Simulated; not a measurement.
# C₄H₂F₄: single points with varied inputs

Aim: run C₄H₂F₄ under a spread of inputs, and see what each costs and gives.

Program: an electronic-structure code, Gaussian basis. Level of theory: the settings change from run to run. These are calculated values, not measurements.

## 1. The relaxed structure

An earlier PBE0-D4 in a triple-zeta def2 set relaxation fixed the geometry.

SMILES `FC(F)C#CC(F)F`, 10 atoms, charge 0, spin multiplicity 1.

Atoms are counted from 1 here; the program's logs count them from 0.

Bond lengths: F1–C2 1.353 Å, C2–F3 1.353 Å, C2–C4 1.461 Å, C2–H9 1.095 Å, C4–C5 1.198 Å, C5–C6 1.461 Å, C6–F7 1.353 Å, C6–F8 1.353 Å, C6–H10 1.095 Å. Angles: F1–C2–F3 107.9°, F1–C2–C4 110.3°, F1–C2–H9 108.3°, F3–C2–C4 110.2°, F3–C2–H9 108.3°, C4–C2–H9 111.8°, C2–C4–C5 177.2°, C4–C5–C6 177.2°, C5–C6–F7 110.2°, C5–C6–F8 110.2°, C5–C6–H10 111.8°, F7–C6–F8 107.9°, F7–C6–H10 108.3°, F8–C6–H10 108.3°.

As a file:

```mol
C4H2F4
  3D, bonds by distance, orders not assigned

 10  9  0  0  0  0  0  0  0  0999 V2000
    1.1911   -1.3988    2.1687 F   0  0
   -0.0019   -1.3820    1.5317 C   0  0
   -0.2340   -2.6252    1.0523 F   0  0
    0.0228   -0.4147    0.4369 C   0  0
   -0.0032    0.4054   -0.4355 C   0  0
    0.0195    1.3726   -1.5304 C   0  0
   -1.1633    1.3643   -2.1864 F   0  0
    0.2180    2.6207   -1.0483 F   0  0
   -0.7796   -1.1454    2.2646 H   0  0
    0.8137    1.1519   -2.2505 H   0  0
  1  2  8  0
  2  3  8  0
  2  4  8  0
  4  5  8  0
  5  6  8  0
  6  7  8  0
  6  8  8  0
  2  9  8  0
  6 10  8  0
M  END
```

## 2. BHLYP/def2-mTZVP

Set apart from the defaults: atoms shaken by 0.15 Å, D4 dispersion.

in.yaml reads:

```yaml
crystal:
  periodic: [false, false, false]
  atoms:
    - {symbol: F, position_ang: [1.130334, -1.524873, 2.090669]}
    - {symbol: C, position_ang: [0.149031, -1.048216, 1.486649]}
    - {symbol: F, position_ang: [-0.175229, -2.552557, 1.151809]}
    - {symbol: C, position_ang: [-0.133488, -0.156263, 0.497368]}
    - {symbol: C, position_ang: [0.039542, 0.319618, -0.281048]}
    - {symbol: C, position_ang: [0.119548, 1.169639, -1.393940]}
    - {symbol: F, position_ang: [-0.867513, 1.237445, -2.081789]}
    - {symbol: F, position_ang: [0.171218, 2.487036, -1.153376]}
    - {symbol: H, position_ang: [-0.682057, -1.132181, 2.245356]}
    - {symbol: H, position_ang: [0.729492, 1.224469, -1.961987]}
basis:
  gaussian: {orbitals: def2-mTZVP}
hamiltonian: {xc: {name: BHLYP}, dispersion: d4}
output: {forces: true}
```

Started as:

```
dft run in.yaml --threads 4 --pin off --events-out ev --progress --plain --max-ram 11315MiB
```

Log, cut to the lines that bear on the results:

```text
Functional definition: BHLYP
  name "BHLYP"
  cite "Becke, J. Chem. Phys. 98, 1372 (1993) doi:10.1063/1.464304"
  cite "Becke, Phys. Rev. A 38, 3098 (1988) doi:10.1103/PhysRevA.38.3098"
  cite "Lee, Yang & Parr, Phys. Rev. B 37, 785 (1988) doi:10.1103/PhysRevB.37.785"
[...]
1356 factors; integrals over basis functions are off by at most 1.2e-3 eV
[...]
mean field -15031.35166023 eV, -552.3919848975 hartree, gradient 4.0e-5 eV, S^2 0.000000; 0 other end points of the search recorded, 0 dependent functions left out
[...]
reference -15031.35180994 eV, -552.3919903991 hartree; 31, 31 occupied and 127, 127 virtual orbitals, 1356 factors
Total energy: -15031.55510272 eV, -552.3994612710 hartree
Atom 0 at     1.130334    -1.524873     2.090669 Å, force     7.372211     3.247510     2.095033 eV/Å
Atom 1 at     0.149031    -1.048216     1.486649 Å, force    -8.900178    -8.073920     4.885895 eV/Å
Atom 2 at    -0.175229    -2.552557     1.151809 Å, force    -2.020631     1.319595    -2.863119 eV/Å
Atom 3 at    -0.133488    -0.156263     0.497368 Å, force    -7.429703   -33.609672    52.105041 eV/Å
Atom 4 at     0.039542     0.319618    -0.281048 Å, force    10.145410    34.546974   -53.769664 eV/Å
Atom 5 at     0.119548     1.169639    -1.393940 Å, force    -6.494535     2.282402    11.340162 eV/Å
Atom 6 at    -0.867513     1.237445    -2.081789 Å, force   -10.667731    -3.301695    -6.122129 eV/Å
Atom 7 at     0.171218     2.487036    -1.153376 Å, force     1.691040     4.150491     4.424843 eV/Å
Atom 8 at    -0.682057    -1.132181     2.245356 Å, force     0.794791     1.684857    -0.606919 eV/Å
Atom 9 at     0.729492     1.224469    -1.961987 Å, force    15.509326    -2.246543   -11.489142 eV/Å
Dipole moment:     0.158637     0.333420    -0.014410 e Å
```

It took 1.4 s on 4 threads of Intel Xeon 6975P-C, shared host; peak memory 0.39 GiB.

Largest force 64.712 eV/Å, dipole 1.77 D.

## 3. BHLYP/cc-pVDZ

Set apart from the defaults: D3(BJ) with three-body dispersion, the search for lower states set to full.

in.yaml reads:

```yaml
crystal:
  periodic: [false, false, false]
  atoms:
    - {symbol: F, position_ang: [1.191134, -1.398775, 2.168678]}
    - {symbol: C, position_ang: [-0.001872, -1.382028, 1.531654]}
    - {symbol: F, position_ang: [-0.233998, -2.625246, 1.052285]}
    - {symbol: C, position_ang: [0.022778, -0.414722, 0.436883]}
    - {symbol: C, position_ang: [-0.003216, 0.405376, -0.435511]}
    - {symbol: C, position_ang: [0.019452, 1.372641, -1.530353]}
    - {symbol: F, position_ang: [-1.163252, 1.364341, -2.186430]}
    - {symbol: F, position_ang: [0.218041, 2.620661, -1.048296]}
    - {symbol: H, position_ang: [-0.779640, -1.145377, 2.264628]}
    - {symbol: H, position_ang: [0.813674, 1.151929, -2.250537]}
basis:
  gaussian: {orbitals: cc-pVDZ}
hamiltonian: {xc: {name: BHLYP}, dispersion: d3bjatm}
scf: {lower_state_search: full}
```

Launched as before.

Log:

```text
Functional definition: BHLYP
  name "BHLYP"
  cite "Becke, J. Chem. Phys. 98, 1372 (1993) doi:10.1063/1.464304"
  cite "Becke, Phys. Rev. A 38, 3098 (1988) doi:10.1103/PhysRevA.38.3098"
  cite "Lee, Yang & Parr, Phys. Rev. B 37, 785 (1988) doi:10.1103/PhysRevB.37.785"
  parameter a = 0.5
  exchange = (1 - a)*b88_x + a*exact_x
  correlation = lyp_c
1126 factors; integrals over basis functions are off by at most 8.3e-4 eV
mean field evaluation 1: about -15035.5821 eV, gradient 4.3e1 eV
mean field evaluation 2: about -15036.2690 eV, gradient 4.4e1 eV
mean field evaluation 4: about -15039.6042 eV, gradient 3.9e0 eV
mean field evaluation 8: about -15039.6522 eV, gradient 2.0e-1 eV
mean field evaluation 16: about -15039.6523 eV, gradient 5.9e-5 eV
mean field -15039.65227888 eV, -552.6970270063 hartree, gradient 6.0e-5 eV, S^2 0.000000; 0 other end points of the search recorded, 0 dependent functions left out
reference -15039.65241187 eV, -552.6970318936 hartree; 31, 31 occupied and 91, 91 virtual orbitals, 1126 factors
Total energy: -15039.87152280 eV, -552.7050840717 hartree
```

Wall time 0.9 s (4 threads of Intel Xeon 6975P-C, shared host); peak memory 0.27 GiB.

## 4. r2SCAN50/pcseg-2

This run has multiplicity 3, restricted open-shell orbitals, atoms shaken by 0.03 Å, high accuracy.

in.yaml reads:

```yaml
crystal:
  periodic: [false, false, false]
  atoms:
    - {symbol: F, position_ang: [1.231952, -1.461651, 2.163608]}
    - {symbol: C, position_ang: [-0.006344, -1.397391, 1.478588]}
    - {symbol: F, position_ang: [-0.219719, -2.637101, 1.032909]}
    - {symbol: C, position_ang: [0.039726, -0.338076, 0.459315]}
    - {symbol: C, position_ang: [0.018623, 0.399787, -0.462287]}
    - {symbol: C, position_ang: [0.004993, 1.379496, -1.494847]}
    - {symbol: F, position_ang: [-1.180364, 1.353258, -2.171196]}
    - {symbol: F, position_ang: [0.186317, 2.658211, -1.048865]}
    - {symbol: H, position_ang: [-0.789356, -1.164417, 2.274550]}
    - {symbol: H, position_ang: [0.811848, 1.179386, -2.280021]}
basis:
  gaussian: {orbitals: pcseg-2}
magnetization: {spin_polarized: false, initial_magnetization: 2}
hamiltonian: {xc: {name: r2SCAN50}}
accuracy: high
output: {forces: true}
```

Launched as before.

Log, cut to the lines that bear on the results:

```text
Functional definition: r2SCAN50
  name "r2SCAN50"
  cite "Bursch, Neugebauer, Ehlert & Grimme, J. Chem. Phys. 156, 134105 (2022) doi:10.1063/5.0086040"
  cite "Furness, Kaplan, Ning, Perdew & Sun, J. Phys. Chem. Lett. 11, 8208 (2020) doi:10.1021/acs.jpclett.0c02405"
  cite "Furness, Kaplan, Ning, Perdew & Sun, J. Phys. Chem. Lett. 11, 9248 (2020) doi:10.1021/acs.jpclett.0c03077"
  parent r2scan
[...]
4811 factors; integrals over basis functions are off by at most 9.8e-9 eV
[...]
mean field -15035.23034167 eV, -552.5345238114 hartree, gradient 2.6e-8 eV, S^2 2.000000; 3 other end points of the search recorded, 0 dependent functions left out
[...]
reference -15035.23034328 eV, -552.5345238704 hartree; 32, 30 occupied and 236, 238 virtual orbitals, 4811 factors
Total energy: -15035.23034328 eV, -552.5345238704 hartree
Atom 0 at     1.231952    -1.461651     2.163608 Å, force    -1.879282     0.162990    -1.315016 eV/Å
Atom 1 at    -0.006344    -1.397391     1.478588 Å, force     0.262344     1.025080     1.539875 eV/Å
Atom 2 at    -0.219719    -2.637101     1.032909 Å, force     0.136185     0.052969    -0.210755 eV/Å
Atom 3 at     0.039726    -0.338076     0.459315 Å, force     0.960355    -8.422512    11.802798 eV/Å
Atom 4 at     0.018623     0.399787    -0.462287 Å, force    -0.793944     7.385467   -10.498391 eV/Å
Atom 5 at     0.004993     1.379496    -1.494847 Å, force     1.150542     0.071686    -1.820778 eV/Å
Atom 6 at    -1.180364     1.353258    -2.171196 Å, force     0.506688     0.359877     0.641052 eV/Å
Atom 7 at     0.186317     2.658211    -1.048865 Å, force    -0.410522    -0.650750    -0.202494 eV/Å
Atom 8 at    -0.789356    -1.164417     2.274550 Å, force     1.186918    -0.253707    -1.370751 eV/Å
Atom 9 at     0.811848     1.179386    -2.280021 Å, force    -1.119285     0.268900     1.434460 eV/Å
Dipole moment:    -0.049039    -0.018733    -0.032177 e Å
```

It took 50 s on 4 threads of Intel Xeon 6975P-C, shared host; peak memory 2.7 GiB.

Largest force 14.532 eV/Å, dipole 0.30 D.

## 5. B2GP-PLYP/aug-cc-pVDZ

in.yaml reads:

```yaml
crystal:
  periodic: [false, false, false]
  atoms:
    - {symbol: F, position_ang: [1.191134, -1.398775, 2.168678]}
    - {symbol: C, position_ang: [-0.001872, -1.382028, 1.531654]}
    - {symbol: F, position_ang: [-0.233998, -2.625246, 1.052285]}
    - {symbol: C, position_ang: [0.022778, -0.414722, 0.436883]}
    - {symbol: C, position_ang: [-0.003216, 0.405376, -0.435511]}
    - {symbol: C, position_ang: [0.019452, 1.372641, -1.530353]}
    - {symbol: F, position_ang: [-1.163252, 1.364341, -2.186430]}
    - {symbol: F, position_ang: [0.218041, 2.620661, -1.048296]}
    - {symbol: H, position_ang: [-0.779640, -1.145377, 2.264628]}
    - {symbol: H, position_ang: [0.813674, 1.151929, -2.250537]}
basis:
  gaussian: {orbitals: aug-cc-pVDZ}
hamiltonian: {xc: {name: B2GP-PLYP}}
output: {forces: true}
```

The command is unchanged.

Log, cut to the lines that bear on the results:

```text
Functional definition: B2GP-PLYP
  name "B2GP-PLYP"
  cite "Karton, Tarnopolsky, Lamère, Schatz & Martin, J. Phys. Chem. A 112, 12868 (2008) doi:10.1021/jp801805p"
  cite "Becke, Phys. Rev. A 38, 3098 (1988) doi:10.1103/PhysRevA.38.3098"
  cite "Lee, Yang & Parr, Phys. Rev. B 37, 785 (1988) doi:10.1103/PhysRevB.37.785"
[...]
1962 factors; integrals over basis functions are off by at most 3.8e-4 eV
[...]
mean field -15017.80294439 eV, -551.8940787739 hartree, gradient 6.5e-6 eV, S^2 0.000000; 0 other end points of the search recorded, 0 dependent functions left out
8 core orbitals not correlated: weight in the atoms' cores, before any rotation towards them, 1.000 or more for the frozen orbitals, at most 0.000 for the correlated occupied ones
reference -15017.80309758 eV, -551.8940844034 hartree; 23, 23 occupied and 171, 171 virtual orbitals, 1962 factors
[...]
Atom 0 at     1.191134    -1.398775     2.168678 Å, force     0.622262    -0.030571     0.327764 eV/Å
Atom 1 at    -0.001872    -1.382028     1.531654 Å, force    -0.517699     0.493355     0.119257 eV/Å
Atom 2 at    -0.233998    -2.625246     1.052285 Å, force    -0.102076    -0.654218    -0.238867 eV/Å
Atom 3 at     0.022778    -0.414722     0.436883 Å, force     0.102245    -1.195384     1.189991 eV/Å
Atom 4 at    -0.003216     0.405376    -0.435511 Å, force    -0.103714     1.194596    -1.190429 eV/Å
Atom 5 at     0.019452     1.372641    -1.530353 Å, force     0.530385    -0.482399    -0.110779 eV/Å
Atom 6 at    -1.163252     1.364341    -2.186430 Å, force    -0.616885     0.018127    -0.338150 eV/Å
Atom 7 at     0.218041     2.620661    -1.048296 Å, force     0.084636     0.656069     0.240470 eV/Å
Atom 8 at    -0.779640    -1.145377     2.264628 Å, force    -0.038395    -0.017804     0.068519 eV/Å
Atom 9 at     0.813674     1.151929    -2.250537 Å, force     0.039243     0.018230    -0.067777 eV/Å
Dipole moment:     0.005370     0.004928     0.003965 e Å
```

Wall time 9 s (4 threads of Intel Xeon 6975P-C, shared host); peak memory 0.81 GiB.

Largest force 1.690 eV/Å, dipole 0.04 D.

(Continued in part 2 of 2.)
